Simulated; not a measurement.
# CH6B2Si: single points with varied inputs, part 2 of 2

Gaussian basis; the settings change from run to run.

**7. B3LYP5/def2-TZVP**

Options: density fitting with def2-universal-jkfit, a point charge of -1.00 e beside it, relativity set to scalar, high accuracy.

Input file in.yaml:

```yaml
crystal:
  periodic: [false, false, false]
  atoms:
    - {symbol: B, position_ang: [-1.121721, 0.395297, -0.830770]}
    - {symbol: Si, position_ang: [0.768549, 0.566984, -0.927239]}
    - {symbol: B, position_ang: [-0.429771, -0.509527, 0.421755]}
    - {symbol: C, position_ang: [0.986601, 0.065374, 0.859457]}
    - {symbol: H, position_ang: [-2.120675, 0.457188, -1.462340]}
    - {symbol: H, position_ang: [-1.367802, 0.487335, 0.465715]}
    - {symbol: H, position_ang: [1.547130, -0.182463, -1.955423]}
    - {symbol: H, position_ang: [-0.915092, -1.547627, 0.756140]}
    - {symbol: H, position_ang: [0.993957, 0.891903, 1.564180]}
    - {symbol: H, position_ang: [1.741926, -0.675565, 1.111426]}
basis:
  gaussian: {orbitals: def2-TZVP, fitting: {mean_field: def2-universal-jkfit}, point_charges: [{charge: -1.00, position_ang: [6.072, 0.069, 0.006]}]}
hamiltonian: {xc: {name: B3LYP5}, pseudopotentials: {relativity: scalar}}
accuracy: high
output: {forces: true}
```

Launch:

```
$ dft run in.yaml --threads 2 --pin off --events-out ev --progress --plain --max-ram 4352MiB
```

Standard output, shortened:

```text
Functional definition: B3LYP5
  name "B3LYP5"
  cite "Stephens, Devlin, Chabalowski & Frisch, J. Phys. Chem. 98, 11623 (1994) doi:10.1021/j100096a001"
  cite "Becke, Phys. Rev. A 38, 3098 (1988) doi:10.1103/PhysRevA.38.3098"
  cite "Lee, Yang & Parr, Phys. Rev. B 37, 785 (1988) doi:10.1103/PhysRevB.37.785"
  cite "Vosko, Wilk & Nusair, Can. J. Phys. 58, 1200 (1980) doi:10.1139/p80-159"
[...]
461 factors; integrals over basis functions are off by at most 5.9e-1 eV
[...]
mean field -10377.42385708 eV, -381.3632926773 hartree, gradient 5.0e-8 eV, S^2 0.000000; 0 other end points of the search recorded, 0 dependent functions left out
[...]
reference -10377.42389991 eV, -381.3632942512 hartree; 18, 18 occupied and 148, 148 virtual orbitals, 461 factors
Total energy: -10377.42389991 eV, -381.3632942512 hartree
Relativity: scalar
Atom 0 at    -1.121721     0.395297    -0.830770 Å, force    -0.055379     0.019123     0.074466 eV/Å
Atom 1 at     0.768549     0.566984    -0.927239 Å, force     0.437476     0.009092    -0.159393 eV/Å
Atom 2 at    -0.429771    -0.509527     0.421755 Å, force    -0.186615    -0.154032     0.153399 eV/Å
Atom 3 at     0.986601     0.065374     0.859457 Å, force    -0.141740    -0.084988     0.040007 eV/Å
Atom 4 at    -2.120675     0.457188    -1.462340 Å, force     0.036029    -0.029849     0.023338 eV/Å
Atom 5 at    -1.367802     0.487335     0.465715 Å, force    -0.033773     0.028389    -0.089425 eV/Å
Atom 6 at     1.547130    -0.182463    -1.955423 Å, force    -0.107800     0.087790     0.043632 eV/Å
Atom 7 at    -0.915092    -1.547627     0.756140 Å, force     0.008539     0.036003     0.010209 eV/Å
Atom 8 at     0.993957     0.891903     1.564180 Å, force     0.038353    -0.033948    -0.026320 eV/Å
Atom 9 at     1.741926    -0.675565     1.111426 Å, force     0.070546     0.116480    -0.064399 eV/Å
Dipole moment:     0.486732     0.118237     0.055685 e Å
```

Run time: 4.3 s. Hardware: 2 threads of AMD EPYC 7B13, shared host.

Largest force 0.466 eV/Å, dipole 2.42 D.

**8. r2SCAN50/def2-SVPD**

Set apart from the defaults: multiplicity 3, a grid of angular degree 23, D3(BJ) with three-body dispersion.

in.yaml: that of step 7 with these lines changed.

```diff
@@ -14,5 +14,5 @@
 basis:
-  gaussian: {orbitals: def2-TZVP, fitting: {mean_field: def2-universal-jkfit}, point_charges: [{charge: -1.00, position_ang: [6.072, 0.069, 0.006]}]}
-hamiltonian: {xc: {name: B3LYP5}, pseudopotentials: {relativity: scalar}}
-accuracy: high
+  gaussian: {orbitals: def2-SVPD, final_grid: {core_spheres: 8, valence_spheres: 7, degree: 23}}
+magnetization: {spin_polarized: true, initial_magnetization: 2}
+hamiltonian: {xc: {name: r2SCAN50}, dispersion: d3bjatm}
 output: {forces: true}
```

The command is unchanged.

Standard output, shortened:

```text
Functional definition: r2SCAN50
  name "r2SCAN50"
  cite "Bursch, Neugebauer, Ehlert & Grimme, J. Chem. Phys. 156, 134105 (2022) doi:10.1063/5.0086040"
  cite "Furness, Kaplan, Ning, Perdew & Sun, J. Phys. Chem. Lett. 11, 8208 (2020) doi:10.1021/acs.jpclett.0c02405"
  cite "Furness, Kaplan, Ning, Perdew & Sun, J. Phys. Chem. Lett. 11, 9248 (2020) doi:10.1021/acs.jpclett.0c03077"
  parent r2scan
[...]
1304 factors; integrals over basis functions are off by at most 1.1e-3 eV
[...]
mean field -10353.98434398 eV, -380.5019064586 hartree, gradient 6.7e-5 eV, S^2 2.012769; 0 other end points of the search recorded, 0 dependent functions left out
[...]
reference -10353.98435402 eV, -380.5019068275 hartree; 19, 17 occupied and 113, 115 virtual orbitals, 1304 factors
Total energy: -10354.05689256 eV, -380.5045725698 hartree
Atom 0 at    -1.121721     0.395297    -0.830770 Å, force    -2.772872    -0.332360     0.473222 eV/Å
Atom 1 at     0.768549     0.566984    -0.927239 Å, force     3.868640     1.462809    -1.015153 eV/Å
Atom 2 at    -0.429771    -0.509527     0.421755 Å, force    -0.092118    -0.057358     1.667045 eV/Å
Atom 3 at     0.986601     0.065374     0.859457 Å, force    -0.591252    -0.639004    -0.487950 eV/Å
Atom 4 at    -2.120675     0.457188    -1.462340 Å, force    -0.012113    -0.092278    -0.056817 eV/Å
Atom 5 at    -1.367802     0.487335     0.465715 Å, force     0.005263     0.073043    -0.241876 eV/Å
Atom 6 at     1.547130    -0.182463    -1.955423 Å, force    -0.270892    -0.282871     0.148818 eV/Å
Atom 7 at    -0.915092    -1.547627     0.756140 Å, force     0.004746    -0.362674    -0.434176 eV/Å
Atom 8 at     0.993957     0.891903     1.564180 Å, force    -0.061609     0.188221    -0.083698 eV/Å
Atom 9 at     1.741926    -0.675565     1.111426 Å, force    -0.077793     0.042471     0.030585 eV/Å
Dipole moment:    -0.027503    -0.006273     0.166295 e Å
```

Run time: 4.6 s. Hardware: 2 threads of AMD EPYC 7B13, shared host.

Largest force 4.259 eV/Å, dipole 0.81 D, ⟨S²⟩ 2.013.

**9. CAM-B3LYP/6-31G***

Options: coordinates scaled by 0.92.

Input file in.yaml:

```yaml
crystal:
  periodic: [false, false, false]
  atoms:
    - {symbol: B, position_ang: [-1.031983, 0.363673, -0.764308]}
    - {symbol: Si, position_ang: [0.707065, 0.521626, -0.853059]}
    - {symbol: B, position_ang: [-0.395389, -0.468765, 0.388015]}
    - {symbol: C, position_ang: [0.907673, 0.060144, 0.790700]}
    - {symbol: H, position_ang: [-1.951021, 0.420613, -1.345353]}
    - {symbol: H, position_ang: [-1.258378, 0.448348, 0.428458]}
    - {symbol: H, position_ang: [1.423359, -0.167866, -1.798989]}
    - {symbol: H, position_ang: [-0.841884, -1.423816, 0.695649]}
    - {symbol: H, position_ang: [0.914440, 0.820551, 1.439046]}
    - {symbol: H, position_ang: [1.602572, -0.621520, 1.022512]}
basis:
  gaussian: {orbitals: "6-31G*"}
hamiltonian: {xc: {name: CAM-B3LYP}}
output: {forces: true}
```

The command is unchanged.

Standard output, shortened:

```text
Functional definition: CAM-B3LYP
  name "CAM-B3LYP"
  cite "Yanai, Tew & Handy, Chem. Phys. Lett. 393, 51 (2004) doi:10.1016/j.cplett.2004.06.011"
  cite "Iikura, Tsuneda, Yanai & Hirao, J. Chem. Phys. 115, 3540 (2001) doi:10.1063/1.1383587"
  cite "Becke, Phys. Rev. A 38, 3098 (1988) doi:10.1103/PhysRevA.38.3098"
  cite "Lee, Yang & Parr, Phys. Rev. B 37, 785 (1988) doi:10.1103/PhysRevB.37.785"
  cite "Vosko, Wilk & Nusair, Can. J. Phys. 58, 1200 (1980) doi:10.1139/p80-159"
[...]
  # Exact exchange under (alpha + beta erf(omega r))/r, Becke's under what is left of 1/r.
[...]
779 factors; integrals over basis functions are off by at most 9.7e-4 eV
292 factors; integrals over basis functions are off by at most 4.1e-6 eV
[...]
mean field -10359.10659887 eV, -380.6901458540 hartree, gradient 2.1e-5 eV, S^2 0.000000; 0 other end points of the search recorded, 0 dependent functions left out
[...]
Atom 0 at    -1.031983     0.363673    -0.764308 Å, force    -1.811694     1.033654    -1.347773 eV/Å
Atom 1 at     0.707065     0.521626    -0.853059 Å, force     2.191167     2.961944    -2.704185 eV/Å
Atom 2 at    -0.395389    -0.468765     0.388015 Å, force    -1.213438    -1.292797     0.551198 eV/Å
Atom 3 at     0.907673     0.060144     0.790700 Å, force     1.449107     0.080010     1.126987 eV/Å
Atom 4 at    -1.951021     0.420613    -1.345353 Å, force    -2.669585     0.076571    -1.658623 eV/Å
Atom 5 at    -1.258378     0.448348     0.428458 Å, force    -1.169660     0.817322     1.292759 eV/Å
Atom 6 at     1.423359    -0.167866    -1.798989 Å, force     1.524995    -1.300066    -1.941570 eV/Å
Atom 7 at    -0.841884    -1.423816     0.695649 Å, force    -1.158678    -2.627503     0.847404 eV/Å
Atom 8 at     0.914440     0.820551     1.439046 Å, force     0.041957     2.944491     2.745225 eV/Å
Atom 9 at     1.602572    -0.621520     1.022512 Å, force     2.815829    -2.693626     1.088578 eV/Å
Dipole moment:     0.201330     0.094906     0.093644 e Å
```

It took 1.8 s on 2 threads of AMD EPYC 7B13, shared host.

Largest force 4.570 eV/Å, dipole 1.16 D.

**10. wB97X-V/def2-SVP**

This run has charge -1, multiplicity 2.

Input file in.yaml:

```yaml
crystal:
  periodic: [false, false, false]
  atoms:
    - {symbol: B, position_ang: [-1.121721, 0.395297, -0.830770]}
    - {symbol: Si, position_ang: [0.768549, 0.566984, -0.927239]}
    - {symbol: B, position_ang: [-0.429771, -0.509527, 0.421755]}
    - {symbol: C, position_ang: [0.986601, 0.065374, 0.859457]}
    - {symbol: H, position_ang: [-2.120675, 0.457188, -1.462340]}
    - {symbol: H, position_ang: [-1.367802, 0.487335, 0.465715]}
    - {symbol: H, position_ang: [1.547130, -0.182463, -1.955423]}
    - {symbol: H, position_ang: [-0.915092, -1.547627, 0.756140]}
    - {symbol: H, position_ang: [0.993957, 0.891903, 1.564180]}
    - {symbol: H, position_ang: [1.741926, -0.675565, 1.111426]}
basis:
  gaussian: {orbitals: def2-SVP}
total_charge: -1
magnetization: {spin_polarized: true, initial_magnetization: 1}
hamiltonian: {xc: {name: wB97X-V}}
```

The command is unchanged.

Standard output, shortened:

```text
Functional definition: wB97X-V
  name "wB97X-V"
  cite "Mardirossian & Head-Gordon, Phys. Chem. Chem. Phys. 16, 9904 (2014) doi:10.1039/C3CP54374A"
  cite "Becke, J. Chem. Phys. 107, 8554 (1997) doi:10.1063/1.475007"
  cite "Vydrov & Van Voorhis, J. Chem. Phys. 133, 244103 (2010) doi:10.1063/1.3521275"
[...]
      + integral(e_c_pw_opposite_spin*poly(b97_u_opposite, cos0, cos1)) + vv10(b, c)
911 factors; integrals over basis functions are off by at most 1.2e-3 eV
314 factors; integrals over basis functions are off by at most 1.1e-5 eV
[...]
mean field -10356.95672711 eV, -380.6111395240 hartree, gradient 6.5e-5 eV, S^2 0.764456; 2 other end points of the search recorded, 0 dependent functions left out
reference -10356.95672564 eV, -380.6111394699 hartree; 19, 18 occupied and 71, 72 virtual orbitals, 911 factors
Total energy: -10356.95672564 eV, -380.6111394699 hartree
```

Run time: 9 s. Hardware: 2 threads of AMD EPYC 7B13, shared host.

⟨S²⟩ 0.764.

**11. The runs in one table**

| level | charge | multiplicity | geometry | functions | energy (eV) | time |
| --- | --- | --- | --- | --- | --- | --- |
| PBE0/aug-cc-pVTZ | 0 | 1 | relaxed | 326 | -10357.956 | 11 s |
| r2SCAN0/ANO-RCC-VTZP | 0 | 1 | shaken | 208 | -10374.150 | 14 s |
| SVWN5/def2-TZVP | 0 | 1 | relaxed | 166 | -10307.058 | 10 s |
| CAM-B3LYP/6-31++G** | 0 | 1 | relaxed | 116 | -10361.348 | 2.5 s |
| MP2/def2-mTZVP | 0 | 3 | relaxed | 97 | -10337.175 | 9 s |
| B3LYP5/def2-TZVP | 0 | 1 | relaxed, point charge | 166 | -10377.424 | 4.3 s |
| r2SCAN50/def2-SVPD | 0 | 3 | relaxed | 132 | -10354.057 | 4.6 s |
| CAM-B3LYP/6-31G* | 0 | 1 | scaled | 76 | -10359.107 | 1.8 s |
| wB97X-V/def2-SVP | -1 | 2 | relaxed | 90 | -10356.957 | 9 s |

**12. Summary of results**

What follows sums up all 2 parts.

| quantity | value |
| --- | --- |
| runs | 9 |
| quickest | CAM-B3LYP/6-31G*, 1.8 s |
| slowest | r2SCAN0/ANO-RCC-VTZP, 14 s |
| spread of total energies, same state and geometry | 54.3 eV |
| dipole, same state and geometry | 1.04 to 1.06 D |

r2SCAN0/ANO-RCC-VTZP took 8 times as long as CAM-B3LYP/6-31G*. The jobs differ in tasks and options as well as level. Total energies at one charge and spin differ by 54 eV between levels, so only differences within one level mean anything. At the PBE0-D4/def2-TZVP geometry and in the same state, runs without warnings or point charges leave forces up to 0.64 eV/Å (SVWN5/def2-TZVP), against 22.5 eV/Å where the atoms were moved. At that geometry and state the dipole changes by 2 % between the lowest and highest value.
